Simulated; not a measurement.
# GeH3F (singlet): correlated methods under varied settings at distance Ge1–F2 = 1.742 Å

Aim: run GeH3F (singlet) at one geometry under a spread of methods and options, and see what each costs and gives.

Program: an electronic-structure code, Gaussian basis. Level of theory: the settings change from run to run. These are calculated values, not measurements.

36 further runs of the same task are left out: 7 for a known fault of the program, 1 for a mislabelled method, 26 that didn't finish, 2 set aside as unsound or not needed.

### Step 1. The system

The geometry derives from a PBE0/def2-TZVP stationary point (not a proven minimum). One bond is set to the value named and the two fragments are kept rigid. No spin-orbit coupling is included. The filled d shell of Ge may be among the frozen orbitals whatever the setting's name suggests; the logs give the count.

5 atoms, charge 0, spin multiplicity 1.

Atoms are counted from 1 here; the program's logs count them from 0.

Bond lengths: Ge1–F2 1.742 Å, Ge1–H3 1.533 Å, Ge1–H4 1.533 Å, Ge1–H5 1.533 Å. Angles: F2–Ge1–H3 106.2°, F2–Ge1–H4 106.2°, F2–Ge1–H5 106.2°, H3–Ge1–H4 112.5°, H3–Ge1–H5 112.5°, H4–Ge1–H5 112.5°.

### Step 2. MP2 on UHF/cc-pVDZ

in.yaml

```yaml
crystal:
  periodic: [false, false, false]
  atoms:
    - {symbol: Ge, position_ang: [-0.335893, -0.002403, 0.001544]}
    - {symbol: F, position_ang: [1.406007, 0.010057, -0.006463]}
    - {symbol: H, position_ang: [-0.775318, 1.466462, 0.004484]}
    - {symbol: H, position_ang: [-0.753666, -0.742234, 1.277782]}
    - {symbol: H, position_ang: [-0.765397, -0.740640, -1.271719]}
basis:
  gaussian: {orbitals: cc-pVDZ, point_charges: [{charge: -0.50, position_ang: [4.424, 0.998, 0.461]}]}
magnetization: {spin_polarized: true, initial_magnetization: 0}
correlation: {method: mp2, electrons: outside_noble_gas}
scf: {lower_state_search: full}
```

Command:

```
> dft run in.yaml --threads 1 --pin off --events-out ev --progress --plain --max-ram 2393MiB
```

The log of the run:

```text
Functional definition: HF
  name "HF"
  cite "Fock, Z. Phys. 61, 126 (1930) doi:10.1007/BF01340294"
  parent pbe
  exchange = exact_x
  correlation = 0
584 factors; integrals over basis functions are off by at most 9.2e-4 eV
mean field evaluation 1: about -59225.0661 eV, gradient 1.8e1 eV
mean field evaluation 2: about -59225.0704 eV, gradient 1.8e1 eV
mean field evaluation 4: about -59226.5093 eV, gradient 1.1e0 eV
mean field evaluation 8: about -59226.5203 eV, gradient 3.4e-4 eV
mean field -59226.52027796 eV, -2176.5344750376 hartree, gradient 1.9e-6 eV, S^2 0.000000; 0 other end points of the search recorded, 0 dependent functions left out
15 core orbitals not correlated: weight in the atoms' cores, before any rotation towards them, 0.960 or more for the frozen orbitals, at most 0.039 for the correlated occupied ones
reference -59226.52027796 eV, -2176.5344750376 hartree; 7, 7 occupied and 34, 34 virtual orbitals, 584 factors
second order -7.98843488 eV of doubles, -0.00000000 eV of singles
Total energy: -59234.50871284 eV, -2176.8280446046 hartree
```

Wall time 0.45 s (1 thread of Intel Xeon 6975P-C, shared host).

From the report: ⟨S²⟩ of the determinant 0.000 (pure singlet: 0.00).

### Step 3. BCCD(T) on UHF/def2-SVP

Changes to in.yaml since step 2:

```diff
@@ -9,5 +9,4 @@
 basis:
-  gaussian: {orbitals: cc-pVDZ, point_charges: [{charge: -0.50, position_ang: [4.424, 0.998, 0.461]}]}
+  gaussian: {orbitals: def2-SVP}
 magnetization: {spin_polarized: true, initial_magnetization: 0}
-correlation: {method: mp2, electrons: outside_noble_gas}
-scf: {lower_state_search: full}
+correlation: {method: bccd_t, electrons: outside_noble_gas}
```

The command is unchanged.

The log of the run, shortened:

```text
Functional definition: HF
  name "HF"
  cite "Fock, Z. Phys. 61, 126 (1930) doi:10.1007/BF01340294"
  parent pbe
[...]
597 factors; integrals over basis functions are off by at most 1.4e-3 eV
[...]
mean field -59218.20033380 eV, -2176.2287227293 hartree, gradient 4.3e-6 eV, S^2 0.000000; 0 other end points of the search recorded, 0 dependent functions left out
15 core orbitals not correlated: weight in the atoms' cores, before any rotation towards them, 0.958 or more for the frozen orbitals, at most 0.041 for the correlated occupied ones
reference -59218.20033380 eV, -2176.2287227293 hartree; 7, 7 occupied and 39, 39 virtual orbitals, 597 factors
second order -7.93499789 eV of doubles, -0.00000000 eV of singles
cycle   1  -8.25431771 eV  change   -3.2e-1 eV  update   7.4e-2
[...]
cycle   9  -8.54274907 eV  change   -3.1e-6 eV  update   5.2e-6
perturbative correction -0.15432249 eV, -0.0056712470 hartree
Total energy: -59226.89740536 eV, -2176.5483342141 hartree
```

Wall time 1.6 s (1 thread of Intel Xeon 6975P-C, shared host).

From the report: ⟨S²⟩ of the determinant 0.000 (pure singlet: 0.00); correlation -8.6971 eV; largest double amplitude 0.03.

### Step 4. CCSD on RHF/cc-pVDZ

Changes to in.yaml since step 3:

```diff
@@ -9,4 +9,5 @@
 basis:
-  gaussian: {orbitals: def2-SVP}
-magnetization: {spin_polarized: true, initial_magnetization: 0}
-correlation: {method: bccd_t, electrons: outside_noble_gas}
+  gaussian: {orbitals: cc-pVDZ}
+magnetization: {spin_polarized: false}
+correlation: {method: ccsd, electrons: all}
+accuracy: high
```

Same command.

The log of the run, shortened:

```text
Functional definition: HF
  name "HF"
  cite "Fock, Z. Phys. 61, 126 (1930) doi:10.1007/BF01340294"
  parent pbe
[...]
1216 factors; integrals over basis functions are off by at most 4.4e-9 eV
[...]
mean field -59226.75735828 eV, -2176.5431875788 hartree, gradient 3.3e-8 eV, S^2 0.000000; 0 other end points of the search recorded, 0 dependent functions left out
reference -59226.75735828 eV, -2176.5431875788 hartree; 22, 22 occupied and 34, 34 virtual orbitals, 1216 factors
second order -8.80814204 eV of doubles, -0.00000000 eV of singles
cycle   1  -9.07634156 eV  change   -2.7e-1 eV  update   7.7e-2
[...]
cycle  19  -9.41092102 eV  change  -4.5e-10 eV  update   2.9e-9
Total energy: -59236.16827930 eV, -2176.8890325472 hartree
```

Run time: 2.8 s. Hardware: 1 thread of Intel Xeon 6975P-C, shared host.

From the report: correlation -9.4109 eV; T1 0.007; largest double amplitude 0.03.

### Step 5. HF/cc-pVDZ

Changes to in.yaml since step 4:

```diff
@@ -10,4 +10,5 @@
   gaussian: {orbitals: cc-pVDZ}
-magnetization: {spin_polarized: false}
-correlation: {method: ccsd, electrons: all}
-accuracy: high
+magnetization: {spin_polarized: true, initial_magnetization: 0}
+hamiltonian: {xc: hf}
+scf: {lower_state_search: full}
+output: {orbitals: {seedname: orbitals}}
```

The command is unchanged.

The log of the run:

```text
Functional definition: HF
  name "HF"
  cite "Fock, Z. Phys. 61, 126 (1930) doi:10.1007/BF01340294"
  parent pbe
  exchange = exact_x
  correlation = 0
584 factors; integrals over basis functions are off by at most 9.2e-4 eV
mean field evaluation 1: about -59225.2661 eV, gradient 1.9e1 eV
mean field evaluation 2: about -59225.2703 eV, gradient 1.9e1 eV
mean field evaluation 4: about -59226.7465 eV, gradient 1.1e0 eV
mean field evaluation 8: about -59226.7570 eV, gradient 2.9e-4 eV
mean field -59226.75699364 eV, -2176.5431741785 hartree, gradient 1.3e-5 eV, S^2 0.000000; 0 other end points of the search recorded, 0 dependent functions left out
reference -59226.75699364 eV, -2176.5431741785 hartree; 22, 22 occupied and 34, 34 virtual orbitals, 584 factors
Total energy: -59226.75699364 eV, -2176.5431741785 hartree
```

Run time: 0.45 s. Hardware: 1 thread of Intel Xeon 6975P-C, shared host.

From the report: ⟨S²⟩ of the determinant 0.000 (pure singlet: 0.00).

### Step 6. BCCD(T) on RHF/cc-pVDZ

Changes to in.yaml since step 5:

```diff
@@ -10,5 +10,4 @@
   gaussian: {orbitals: cc-pVDZ}
-magnetization: {spin_polarized: true, initial_magnetization: 0}
-hamiltonian: {xc: hf}
-scf: {lower_state_search: full}
-output: {orbitals: {seedname: orbitals}}
+magnetization: {spin_polarized: false}
+correlation: {method: bccd_t, electrons: outside_noble_gas}
+accuracy: high
```

Launched as before.

The log of the run, shortened:

```text
Functional definition: HF
  name "HF"
  cite "Fock, Z. Phys. 61, 126 (1930) doi:10.1007/BF01340294"
  parent pbe
[...]
1216 factors; integrals over basis functions are off by at most 4.4e-9 eV
[...]
mean field -59226.75735828 eV, -2176.5431875788 hartree, gradient 3.3e-8 eV, S^2 0.000000; 0 other end points of the search recorded, 0 dependent functions left out
15 core orbitals not correlated: weight in the atoms' cores, before any rotation towards them, 0.953 or more for the frozen orbitals, at most 0.046 for the correlated occupied ones
reference -59226.75735828 eV, -2176.5431875788 hartree; 7, 7 occupied and 34, 34 virtual orbitals, 1216 factors
second order -7.94344378 eV of doubles, -0.00000000 eV of singles
cycle   1  -8.27215213 eV  change   -3.3e-1 eV  update   7.4e-2
[...]
cycle  19  -8.56310960 eV  change  -8.7e-10 eV  update  8.0e-10
perturbative correction -0.15512175 eV, -0.0057006191 hartree
Total energy: -59235.47558963 eV, -2176.8635766714 hartree
```

It took 1.7 s on 1 thread of Intel Xeon 6975P-C, shared host.

From the report: correlation -8.7182 eV; largest double amplitude 0.03.

### Step 7. CCSD(T) on RHF/def2-SVPD

Changes to in.yaml since step 6:

```diff
@@ -9,5 +9,5 @@
 basis:
-  gaussian: {orbitals: cc-pVDZ}
+  gaussian: {orbitals: def2-SVPD}
 magnetization: {spin_polarized: false}
-correlation: {method: bccd_t, electrons: outside_noble_gas}
-accuracy: high
+correlation: {method: ccsd_t, electrons: outside_noble_gas}
+output: {forces: true}
```

The command is unchanged.

The log of the run, shortened:

```text
Functional definition: HF
  name "HF"
  cite "Fock, Z. Phys. 61, 126 (1930) doi:10.1007/BF01340294"
  parent pbe
[...]
826 factors; integrals over basis functions are off by at most 1.3e-3 eV
[...]
mean field -59218.48778986 eV, -2176.2392865448 hartree, gradient 1.1e-6 eV, S^2 0.000000; 0 other end points of the search recorded, 0 dependent functions left out
15 core orbitals not correlated: weight in the atoms' cores, before any rotation towards them, 0.954 or more for the frozen orbitals, at most 0.045 for the correlated occupied ones
reference -59218.48778986 eV, -2176.2392865448 hartree; 7, 7 occupied and 63, 63 virtual orbitals, 826 factors
second order -8.36184765 eV of doubles, -0.00000000 eV of singles
cycle   1  -8.64831527 eV  change   -2.9e-1 eV  update   8.3e-2
[...]
cycle   9  -8.98167833 eV  change    1.2e-6 eV  update   7.1e-6
perturbative correction -0.18671453 eV, -0.0068616324 hartree
[...]
Total energy: -59227.65618273 eV, -2176.5762187679 hartree
Atom 0 at    -0.335893    -0.002403     0.001544 Å, force    -0.701050    -0.005010     0.003223 eV/Å
Atom 1 at     1.406007     0.010057    -0.006463 Å, force     0.816404     0.005839    -0.003753 eV/Å
Atom 2 at    -0.775318     1.466462     0.004484 Å, force    -0.038959     0.070808     0.000224 eV/Å
Atom 3 at    -0.753666    -0.742234     1.277782 Å, force    -0.037914    -0.035857     0.061715 eV/Å
Atom 4 at    -0.765397    -0.740640    -1.271719 Å, force    -0.038481    -0.035780    -0.061409 eV/Å
Dipole moment:    -0.469632    -0.003360     0.002159 e Å
```

It took 5 s on 1 thread of Intel Xeon 6975P-C, shared host; peak memory 0.31 GiB.

From the report: correlation -9.1684 eV; T1 0.014; largest double amplitude 0.03.

### Step 8. HF/cc-pVDZ

Changes to in.yaml since step 7:

```diff
@@ -9,5 +9,5 @@
 basis:
-  gaussian: {orbitals: def2-SVPD}
-magnetization: {spin_polarized: false}
-correlation: {method: ccsd_t, electrons: outside_noble_gas}
-output: {forces: true}
+  gaussian: {orbitals: cc-pVDZ, point_charges: [{charge: -1.00, position_ang: [4.634, 0.140, -0.624]}]}
+magnetization: {spin_polarized: true, initial_magnetization: 0}
+hamiltonian: {xc: hf}
+output: {forces: true, orbitals: {seedname: orbitals}}
```

The command is unchanged.

The log of the run, shortened:

```text
Functional definition: HF
  name "HF"
  cite "Fock, Z. Phys. 61, 126 (1930) doi:10.1007/BF01340294"
  parent pbe
[...]
584 factors; integrals over basis functions are off by at most 9.2e-4 eV
[...]
mean field -59226.32355031 eV, -2176.5272454300 hartree, gradient 2.0e-5 eV, S^2 0.000000; 0 other end points of the search recorded, 0 dependent functions left out
[...]
reference -59226.32355031 eV, -2176.5272454300 hartree; 22, 22 occupied and 34, 34 virtual orbitals, 584 factors
Total energy: -59226.32355031 eV, -2176.5272454300 hartree
Atom 0 at    -0.335893    -0.002403     0.001544 Å, force     1.098962     0.024304    -0.100847 eV/Å
Atom 1 at     1.406007     0.010057    -0.006463 Å, force    -0.824601    -0.022809     0.099071 eV/Å
Atom 2 at    -0.775318     1.466462     0.004484 Å, force    -0.155675    -0.068816     0.015345 eV/Å
Atom 3 at    -0.753666    -0.742234     1.277782 Å, force    -0.152567     0.026445    -0.036701 eV/Å
Atom 4 at    -0.765397    -0.740640    -1.271719 Å, force    -0.158445     0.030433     0.074686 eV/Å
Dipole moment:    -0.368026     0.000139    -0.014369 e Å
```

It took 0.69 s on 1 thread of Intel Xeon 6975P-C, shared host.

From the report: ⟨S²⟩ of the determinant 0.000 (pure singlet: 0.00).

### Step 9. CCSD(T) on RHF/6-31G*

Changes to in.yaml since step 8:

```diff
@@ -9,5 +9,4 @@
 basis:
-  gaussian: {orbitals: cc-pVDZ, point_charges: [{charge: -1.00, position_ang: [4.634, 0.140, -0.624]}]}
-magnetization: {spin_polarized: true, initial_magnetization: 0}
-hamiltonian: {xc: hf}
-output: {forces: true, orbitals: {seedname: orbitals}}
+  gaussian: {orbitals: "6-31G*"}
+magnetization: {spin_polarized: false}
+correlation: {method: ccsd_t, electrons: valence, diis_vectors: 4}
```

Launched as before.

The log of the run, shortened:

```text
Functional definition: HF
  name "HF"
  cite "Fock, Z. Phys. 61, 126 (1930) doi:10.1007/BF01340294"
  parent pbe
[...]
531 factors; integrals over basis functions are off by at most 6.8e-4 eV
[...]
mean field -59219.54267881 eV, -2176.2780529985 hartree, gradient 3.8e-6 eV, S^2 0.000000; 0 other end points of the search recorded, 0 dependent functions left out
10 core orbitals not correlated: weight in the atoms' cores, before any rotation towards them, 1.000 or more for the frozen orbitals, at most 0.000 for the correlated occupied ones
reference -59219.54267881 eV, -2176.2780529985 hartree; 12, 12 occupied and 34, 34 virtual orbitals, 531 factors
second order -11.64229878 eV of doubles, -0.00000000 eV of singles
cycle   1  -11.30406985 eV  change    3.4e-1 eV  update   8.7e-2
[...]
cycle   9  -11.73659370 eV  change   -1.5e-5 eV  update   9.0e-6
perturbative correction -0.20841120 eV, -0.0076589702 hartree
Total energy: -59231.48768370 eV, -2176.7170238317 hartree
```

Wall time 0.72 s (1 thread of Intel Xeon 6975P-C, shared host).

From the report: correlation -11.9450 eV; T1 0.012; largest double amplitude 0.03.

### Step 10. HF/6-31G*

Changes to in.yaml since step 9:

```diff
@@ -10,3 +10,4 @@
   gaussian: {orbitals: "6-31G*"}
-magnetization: {spin_polarized: false}
-correlation: {method: ccsd_t, electrons: valence, diis_vectors: 4}
+magnetization: {spin_polarized: true, initial_magnetization: 0}
+hamiltonian: {xc: hf}
+output: {orbitals: {seedname: orbitals}}
```

Same command.

The log of the run:

```text
Functional definition: HF
  name "HF"
  cite "Fock, Z. Phys. 61, 126 (1930) doi:10.1007/BF01340294"
  parent pbe
  exchange = exact_x
  correlation = 0
531 factors; integrals over basis functions are off by at most 6.8e-4 eV
mean field evaluation 1: about -59218.0528 eV, gradient 1.9e1 eV
mean field evaluation 2: about -59218.0551 eV, gradient 1.9e1 eV
mean field evaluation 4: about -59219.5319 eV, gradient 1.1e0 eV
mean field evaluation 8: about -59219.5427 eV, gradient 5.0e-4 eV
mean field -59219.54267881 eV, -2176.2780529985 hartree, gradient 1.5e-5 eV, S^2 0.000000; 0 other end points of the search recorded, 0 dependent functions left out
reference -59219.54267881 eV, -2176.2780529985 hartree; 22, 22 occupied and 34, 34 virtual orbitals, 531 factors
Total energy: -59219.54267881 eV, -2176.2780529985 hartree
```

Wall time 0.45 s (1 thread of Intel Xeon 6975P-C, shared host).

From the report: ⟨S²⟩ of the determinant 0.000 (pure singlet: 0.00).

### Step 11. The runs in one table

Where basis and cores are those of an earlier RCCSDT(Q)/cc-pVDZ run (-59235.5030 eV), and the state is the same kind, the miss against it is given.

| level | correlated | functions | energy (eV) | from RCCSDT(Q) (meV) | time |
| --- | --- | --- | --- | --- | --- |
| MP2 on UHF/cc-pVDZ (beside a point charge) | outside noble gas | 56 | -59234.5087 |  | 0.45 s |
| BCCD(T) on UHF/def2-SVP | outside noble gas | 61 | -59226.8974 |  | 1.6 s |
| CCSD on RHF/cc-pVDZ | all | 56 | -59236.1683 |  | 2.8 s |
| HF/cc-pVDZ |  | 56 | -59226.7570 | 8746.0 | 0.45 s |
| BCCD(T) on RHF/cc-pVDZ | outside noble gas | 56 | -59235.4756 | 27.4 | 1.7 s |
| CCSD(T) on RHF/def2-SVPD | outside noble gas | 85 | -59227.6562 |  | 5 s |
| HF/cc-pVDZ (beside a point charge) |  | 56 | -59226.3236 |  | 0.69 s |
| CCSD(T) on RHF/6-31G* | valence | 56 | -59231.4877 |  | 0.72 s |
| HF/6-31G* |  | 56 | -59219.5427 |  | 0.45 s |

### Step 12. Summary of results

```
quantity                                               value
    runs                                                   9
quickest  MP2 on UHF/cc-pVDZ (beside a point charge), 0.45 s
 slowest                       CCSD(T) on RHF/def2-SVPD, 5 s
```

In words: Total energies in different bases, with other cores or another treatment of relativity can't be set against each other. CCSD(T) on RHF/def2-SVPD took 11 times as long as MP2 on UHF/cc-pVDZ (beside a point charge); the jobs differ in more than the method. Hartree-Fock, CASSCF and CASCI lack dynamic correlation by design.
